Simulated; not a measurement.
# CH5ClOSi: a spread of methods and bases

How do the results and run time of CH5ClOSi respond when the settings are drawn wide?

The runs use an electronic-structure code, Gaussian basis; the settings change from run to run.

## 1. The relaxed structure

The structure was relaxed beforehand with PBE0-D4 in a triple-zeta def2 set.

SMILES `C[SiH](O)Cl`, 9 atoms, charge 0, spin multiplicity 1.

Atoms are counted from 1 here; the program's logs count them from 0.

Bond lengths: C1–Si2 1.852 Å, C1–H5 1.092 Å, C1–H6 1.093 Å, C1–H7 1.093 Å, Si2–O3 1.636 Å, Si2–Cl4 2.066 Å, Si2–H8 1.477 Å, O3–H9 0.958 Å. Angles: Si2–C1–H5 110.4°, Si2–C1–H6 110.2°, Si2–C1–H7 111.1°, H5–C1–H6 108.5°, H5–C1–H7 108.0°, H6–C1–H7 108.5°, C1–Si2–O3 113.3°, C1–Si2–Cl4 107.5°, C1–Si2–H8 112.9°, O3–Si2–Cl4 109.8°, O3–Si2–H8 105.4°, Cl4–Si2–H8 107.8°, Si2–O3–H9 118.5°.

## 2. RPBE/def2-TZVP

This run has unrestricted orbitals.

Input file in.yaml:

```yaml
crystal:
  periodic: [false, false, false]
  atoms:
    - {symbol: C, position_ang: [-0.641459, 0.901711, -0.409340]}
    - {symbol: Si, position_ang: [0.027384, -0.687839, 0.266065]}
    - {symbol: O, position_ang: [1.352546, -0.484889, 1.204595]}
    - {symbol: Cl, position_ang: [0.486826, -1.901393, -1.340958]}
    - {symbol: H, position_ang: [-1.541036, 0.716423, -1.000898]}
    - {symbol: H, position_ang: [-0.897052, 1.581224, 0.407780]}
    - {symbol: H, position_ang: [0.090576, 1.394225, -1.054070]}
    - {symbol: H, position_ang: [-0.945308, -1.408080, 1.111939]}
    - {symbol: H, position_ang: [2.156123, -0.157683, 0.797685]}
basis:
  gaussian: {orbitals: def2-TZVP}
magnetization: {spin_polarized: true, initial_magnetization: 0}
hamiltonian: {xc: {name: RPBE}}
output: {forces: true}
```

The run is started by

```console
$ dft run in.yaml --threads 2 --pin off --events-out ev --progress --plain --max-ram 32768MiB --backend cpu
```

Log (excerpt; [...] marks lines left out):

```text
Functional definition: RPBE
  name "RPBE"
  cite "Hammer, Hansen & Nørskov, Phys. Rev. B 59, 7413 (1999) doi:10.1103/PhysRevB.59.7413"
  cite "Perdew, Burke & Ernzerhof, Phys. Rev. Lett. 77, 3865 (1996) doi:10.1103/PhysRevLett.77.3865"
[...]
1059 factors; their error is unknown
[...]
mean field -23568.82038271 eV, -866.1381735442 hartree, gradient 1.6e-5 eV, S^2 0.000000; 0 other end points of the search recorded, 0 dependent functions left out
[...]
reference -23568.82042326 eV, -866.1381750345 hartree; 25, 25 occupied and 141, 141 virtual orbitals, 1059 factors
Total energy: -23568.82042326 eV, -866.1381750345 hartree
Atom 0 at    -0.641459     0.901711    -0.409340 Å, force    -0.084007     0.123186    -0.039545 eV/Å
Atom 1 at     0.027384    -0.687839     0.266065 Å, force    -0.370623    -0.098347    -0.130600 eV/Å
Atom 2 at     1.352546    -0.484889     1.204595 Å, force     0.193650    -0.096480     0.772376 eV/Å
Atom 3 at     0.486826    -1.901393    -1.340958 Å, force     0.089326    -0.328187    -0.398735 eV/Å
Atom 4 at    -1.541036     0.716423    -1.000898 Å, force    -0.231276    -0.015898    -0.150423 eV/Å
Atom 5 at    -0.897052     1.581224     0.407780 Å, force    -0.074364     0.187717     0.190950 eV/Å
Atom 6 at     0.090576     1.394225    -1.054070 Å, force     0.166596     0.137340    -0.160095 eV/Å
Atom 7 at    -0.945308    -1.408080     1.111939 Å, force    -0.143209    -0.097517     0.148238 eV/Å
Atom 8 at     2.156123    -0.157683     0.797685 Å, force     0.453906     0.188186    -0.232166 eV/Å
Dipole moment:     0.051118     0.401506    -0.033796 e Å
```

It took 6.6 s on 2 threads, shared host.

Largest force 0.802 eV/Å, dipole 1.95 D, ⟨S²⟩ 0.000.

## 3. B3LYP5/def2-TZVPP

Set apart from the defaults: multiplicity 3, a grid of angular degree 11.

Edit in.yaml of step 2 so:

```diff
@@ -13,5 +13,4 @@
 basis:
-  gaussian: {orbitals: def2-TZVP}
-magnetization: {spin_polarized: true, initial_magnetization: 0}
-hamiltonian: {xc: {name: RPBE}}
-output: {forces: true}
+  gaussian: {orbitals: def2-TZVPP, final_grid: {core_spheres: 5, valence_spheres: 4, degree: 11}}
+magnetization: {spin_polarized: true, initial_magnetization: 2}
+hamiltonian: {xc: {name: B3LYP5}}
```

Same command.

Log (excerpt; [...] marks lines left out):

```text
Functional definition: B3LYP5
  name "B3LYP5"
  cite "Stephens, Devlin, Chabalowski & Frisch, J. Phys. Chem. 98, 11623 (1994) doi:10.1021/j100096a001"
  cite "Becke, Phys. Rev. A 38, 3098 (1988) doi:10.1103/PhysRevA.38.3098"
  cite "Lee, Yang & Parr, Phys. Rev. B 37, 785 (1988) doi:10.1103/PhysRevB.37.785"
  cite "Vosko, Wilk & Nusair, Can. J. Phys. 58, 1200 (1980) doi:10.1139/p80-159"
[...]
1230 factors; their error is unknown
[...]
mean field -23559.67275447 eV, -865.8020044070 hartree, gradient 1.7e-5 eV, S^2 2.006394; 8 other end points of the search recorded, 0 dependent functions left out
reference -23559.67306082 eV, -865.8020156651 hartree; 26, 24 occupied and 190, 192 virtual orbitals, 1230 factors
Total energy: -23559.67306082 eV, -865.8020156651 hartree
```

It took 31 s on 2 threads, shared host; peak memory 0.74 GiB.

⟨S²⟩ 2.006.

## 4. r2SCAN/cc-pVTZ-DK

Set apart from the defaults: density fitting with def2-universal-jkfit, D3(BJ) dispersion, the search for lower states set to full.

Edit in.yaml of step 3 so:

```diff
@@ -13,4 +13,4 @@
 basis:
-  gaussian: {orbitals: def2-TZVPP, final_grid: {core_spheres: 5, valence_spheres: 4, degree: 11}}
-magnetization: {spin_polarized: true, initial_magnetization: 2}
-hamiltonian: {xc: {name: B3LYP5}}
+  gaussian: {orbitals: cc-pVTZ-DK, fitting: {mean_field: def2-universal-jkfit}}
+hamiltonian: {xc: {name: r2SCAN}, dispersion: d3bj}
+scf: {lower_state_search: full}
```

Same command.

Log (excerpt; [...] marks lines left out):

```text
Warning: the engine holds no damping parameters fitted to this dispersion correction and functional, so the run takes those fitted to r2scan beside the three-body term, which d3bj leaves out (hamiltonian.dispersion, under Limitations)
Functional definition: r2SCAN
  name "r2SCAN"
  cite "Furness, Kaplan, Ning, Perdew & Sun, J. Phys. Chem. Lett. 11, 8208 (2020) doi:10.1021/acs.jpclett.0c02405"
  cite "Furness, Kaplan, Ning, Perdew & Sun, J. Phys. Chem. Lett. 11, 9248 (2020) doi:10.1021/acs.jpclett.0c03077"
  parent r2scan
[...]
498 factors; integrals over basis functions are off by at most 1.1e0 eV
[...]
mean field -23624.87441806 eV, -868.1981213488 hartree, gradient 5.4e-5 eV, S^2 0.000000; 0 other end points of the search recorded, 0 dependent functions left out
reference -23624.87442879 eV, -868.1981217431 hartree; 25, 25 occupied and 173, 173 virtual orbitals, 498 factors
Total energy: -23624.92743119 eV, -868.2000695453 hartree
Relativity: scalar
```

Wall time 6 s (2 threads, shared host).

## 5. r2SCAN0/cc-pVTZ

Set apart from the defaults: coordinates scaled by 1.25, D4 dispersion, the search for lower states set to off.

Input file in.yaml:

```yaml
crystal:
  periodic: [false, false, false]
  atoms:
    - {symbol: C, position_ang: [-0.801823, 1.127139, -0.511675]}
    - {symbol: Si, position_ang: [0.034230, -0.859799, 0.332581]}
    - {symbol: O, position_ang: [1.690683, -0.606111, 1.505744]}
    - {symbol: Cl, position_ang: [0.608532, -2.376741, -1.676198]}
    - {symbol: H, position_ang: [-1.926295, 0.895529, -1.251122]}
    - {symbol: H, position_ang: [-1.121315, 1.976530, 0.509725]}
    - {symbol: H, position_ang: [0.113220, 1.742781, -1.317587]}
    - {symbol: H, position_ang: [-1.181635, -1.760100, 1.389924]}
    - {symbol: H, position_ang: [2.695154, -0.197104, 0.997107]}
basis:
  gaussian: {orbitals: cc-pVTZ}
hamiltonian: {xc: {name: r2SCAN0}, dispersion: d4}
scf: {lower_state_search: off}
output: {forces: true}
```

The command is unchanged.

Log (excerpt; [...] marks lines left out):

```text
Functional definition: r2SCAN0
  name "r2SCAN0"
  cite "Bursch, Neugebauer, Ehlert & Grimme, J. Chem. Phys. 156, 134105 (2022) doi:10.1063/5.0086040"
  cite "Furness, Kaplan, Ning, Perdew & Sun, J. Phys. Chem. Lett. 11, 8208 (2020) doi:10.1021/acs.jpclett.0c02405"
  cite "Furness, Kaplan, Ning, Perdew & Sun, J. Phys. Chem. Lett. 11, 9248 (2020) doi:10.1021/acs.jpclett.0c03077"
  parent r2scan
[...]
1223 factors; their error is unknown
[...]
mean field -23559.05909452 eV, -865.7794528199 hartree, gradient 3.5e-6 eV, S^2 0.000000; 0 other end points of the search recorded, 0 dependent functions left out
[...]
reference -23559.05910490 eV, -865.7794532011 hartree; 25, 25 occupied and 173, 173 virtual orbitals, 1223 factors
Total energy: -23559.11559430 eV, -865.7815291485 hartree
Atom 0 at    -0.801823     1.127139    -0.511675 Å, force    -0.578955     1.510114    -0.760177 eV/Å
Atom 1 at     0.034230    -0.859799     0.332581 Å, force     1.494619     0.457509     0.678161 eV/Å
Atom 2 at     1.690683    -0.606111     1.505744 Å, force     0.947238     1.236926    -4.665632 eV/Å
Atom 3 at     0.608532    -2.376741    -1.676198 Å, force    -0.734494     1.984022     2.595647 eV/Å
Atom 4 at    -1.926295     0.895529    -1.251122 Å, force     3.909254     0.631088     2.592032 eV/Å
Atom 5 at    -1.121315     1.976530     0.509725 Å, force     1.160693    -3.045296    -3.406091 eV/Å
Atom 6 at     0.113220     1.742781    -1.317587 Å, force    -3.091639    -2.248057     2.831235 eV/Å
Atom 7 at    -1.181635    -1.760100     1.389924 Å, force     2.278729     1.531654    -1.854104 eV/Å
Atom 8 at     2.695154    -0.197104     0.997107 Å, force    -5.385445    -2.057959     1.988930 eV/Å
Dipole moment:    -0.217778     0.665614     0.162704 e Å
Checks for a lower state left out: stability, starts, cluster_reference, orbital_swaps, neighbouring_geometries, increment
```

It took 8 s on 2 threads, shared host; peak memory 0.46 GiB.

Largest force 6.099 eV/Å, dipole 3.45 D.

## 6. PBE0-DH/cc-pVTZ-DK

Set apart from the defaults: atoms shaken by 0.08 Å, relativity set to none.

Input file in.yaml:

```yaml
crystal:
  periodic: [false, false, false]
  atoms:
    - {symbol: C, position_ang: [-0.571270, 0.823824, -0.325042]}
    - {symbol: Si, position_ang: [-0.075124, -0.621869, 0.336672]}
    - {symbol: O, position_ang: [1.324499, -0.572109, 1.197673]}
    - {symbol: Cl, position_ang: [0.443932, -1.847281, -1.325974]}
    - {symbol: H, position_ang: [-1.406056, 0.790604, -0.961184]}
    - {symbol: H, position_ang: [-0.934195, 1.521067, 0.315130]}
    - {symbol: H, position_ang: [0.089273, 1.274236, -0.991327]}
    - {symbol: H, position_ang: [-0.817115, -1.377814, 0.978158]}
    - {symbol: H, position_ang: [2.094188, -0.320779, 0.949506]}
basis:
  gaussian: {orbitals: cc-pVTZ-DK}
hamiltonian: {xc: {name: PBE0-DH}, pseudopotentials: {relativity: none}}
```

Same command.

Log (excerpt; [...] marks lines left out):

```text
Functional definition: PBE0-DH
  name "PBE0-DH"
  cite "Brémond & Adamo, J. Chem. Phys. 135, 024106 (2011) doi:10.1063/1.3604569"
  cite "Perdew, Burke & Ernzerhof, Phys. Rev. Lett. 77, 3865 (1996) doi:10.1103/PhysRevLett.77.3865"
[...]
1130 factors; integrals over basis functions are off by at most 7.4e-4 eV
[...]
mean field -23539.87275559 eV, -865.0743678692 hartree, gradient 6.7e-6 eV, S^2 0.000000; 0 other end points of the search recorded, 0 dependent functions left out
12 core orbitals not correlated: weight in the atoms' cores, before any rotation towards them, 1.000 or more for the frozen orbitals, at most 0.000 for the correlated occupied ones
reference -23539.87277360 eV, -865.0743685310 hartree; 13, 13 occupied and 173, 173 virtual orbitals, 1130 factors
second order -23.95734510 eV of doubles, -0.00000000 eV of singles
WARN: the results are in doubt because the basis set is contracted for relativity, which is off
Total energy: -23542.86744174 eV, -865.1844205552 hartree
In doubt: the basis set is contracted for relativity, which is off
```

Wall time 8.5 s (2 threads, shared host).

(Continued in part 2 of 2.)
